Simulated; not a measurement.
# Taking charge from the 2p level of C in fractions

What happens to E and to the 2p eigenvalue of C when a fraction of an electron is removed? The exact functional would give straight lines between whole numbers for a frontier level.

The numbers are computed with a radial shooting solver on a logarithmic mesh, Libxc functionals (scalar-relativistic Kohn-Sham, PBE, spin-polarised, spherical densities, point nucleus), except any that are marked as measured or tabulated.

## (1) Starting point

* element: carbon (Z = 6)
* charge: 0
* electrons: 6
* configuration: [He] 2s2 2p(up 2, down 0)

A shell typed twice in an input gives spin up, then spin down.

## (2) Start: [He] 2s2 2p(up 2, down 0)

Settings of this run:

```text
Z 6
configuration [He] 2s2 2p2 2p0
relativity scalar-relativistic
functional pbe,pbe
spin polarised
nucleus point
c 137.035999084
```

## (3) 0.1 electron removed from 2p

Settings of this run:

```text
Z 6
configuration [He] 2s2 2p1.9 2p0
relativity scalar-relativistic
functional pbe,pbe
spin polarised
nucleus point
c 137.035999084
```

## (4) 0.2 electron removed from 2p

Settings of this run:

```text
Z 6
configuration [He] 2s2 2p1.8 2p0
relativity scalar-relativistic
functional pbe,pbe
spin polarised
nucleus point
c 137.035999084
```

## (5) 0.3 electron removed from 2p

Settings of this run:

```text
Z 6
configuration [He] 2s2 2p1.7 2p0
relativity scalar-relativistic
functional pbe,pbe
spin polarised
nucleus point
c 137.035999084
```

## (6) 0.4 electron removed from 2p

Settings of this run:

```text
Z 6
configuration [He] 2s2 2p1.6 2p0
relativity scalar-relativistic
functional pbe,pbe
spin polarised
nucleus point
c 137.035999084
```

## (7) 0.5 electron removed from 2p

Settings of this run:

```text
Z 6
configuration [He] 2s2 2p1.5 2p0
relativity scalar-relativistic
functional pbe,pbe
spin polarised
nucleus point
c 137.035999084
```

## (8) 0.6 electron removed from 2p

Settings of this run:

```text
Z 6
configuration [He] 2s2 2p1.4 2p0
relativity scalar-relativistic
functional pbe,pbe
spin polarised
nucleus point
c 137.035999084
```

## (9) 0.7 electron removed from 2p

Settings of this run:

```text
Z 6
configuration [He] 2s2 2p1.3 2p0
relativity scalar-relativistic
functional pbe,pbe
spin polarised
nucleus point
c 137.035999084
```

## (10) 0.8 electron removed from 2p

Settings of this run:

```text
Z 6
configuration [He] 2s2 2p1.2 2p0
relativity scalar-relativistic
functional pbe,pbe
spin polarised
nucleus point
c 137.035999084
```

## (11) 0.9 electron removed from 2p

Settings of this run:

```text
Z 6
configuration [He] 2s2 2p1.1 2p0
relativity scalar-relativistic
functional pbe,pbe
spin polarised
nucleus point
c 137.035999084
```

## (12) 1 electron removed from 2p

Settings of this run:

```text
Z 6
configuration [He] 2s2 2p1 2p0
relativity scalar-relativistic
functional pbe,pbe
spin polarised
nucleus point
c 137.035999084
```

**Question.** What will these runs give? Wanted: for each run, removed; E − E(0); eigenvalue; E minus straight line.

As calculated:

| removed (e) | E − E(0) (eV) | eigenvalue (eV) | E minus straight line (eV) |
| --- | --- | --- | --- |
| 0 | 0.000 | -6.095 | 0.000 |
| 0.1 | 0.661 | -7.123 | -0.507 |
| 0.2 | 1.426 | -8.184 | -0.909 |
| 0.3 | 2.298 | -9.277 | -1.203 |
| 0.4 | 3.282 | -10.400 | -1.387 |
| 0.5 | 4.379 | -11.553 | -1.457 |
| 0.6 | 5.593 | -12.734 | -1.410 |
| 0.7 | 6.927 | -13.943 | -1.243 |
| 0.8 | 8.383 | -15.179 | -0.954 |
| 0.9 | 9.964 | -16.440 | -0.541 |
| 1 | 11.672 | -17.727 | 0.000 |

**Reading.** Removing the whole electron costs 11.672 eV, against 6.095 eV from minus the starting eigenvalue. Slater's transition state, half an electron removed, gives 11.553 eV. The trapezoid integral of minus the eigenvalue gives 11.674 eV over the range, against 11.672 eV from the energies (Janak's theorem; approximate here, since the scalar-relativistic density holds large components alone). The eigenvalue moves by 11.6 eV per electron. E bends below the straight line by 1.46 eV at 0.5 electron removed: the delocalisation error of the functional. NIST lists 11.260 eV (measured) for the ionisation energy of C.

**Sources of the measured values.**

From NIST: ionisation energy of C 11.2603 eV.

Timing: 11 timed runs behind this took 0.1 to 0.11 s of wall time each (median 0.1 s), on one thread (processor not recorded).
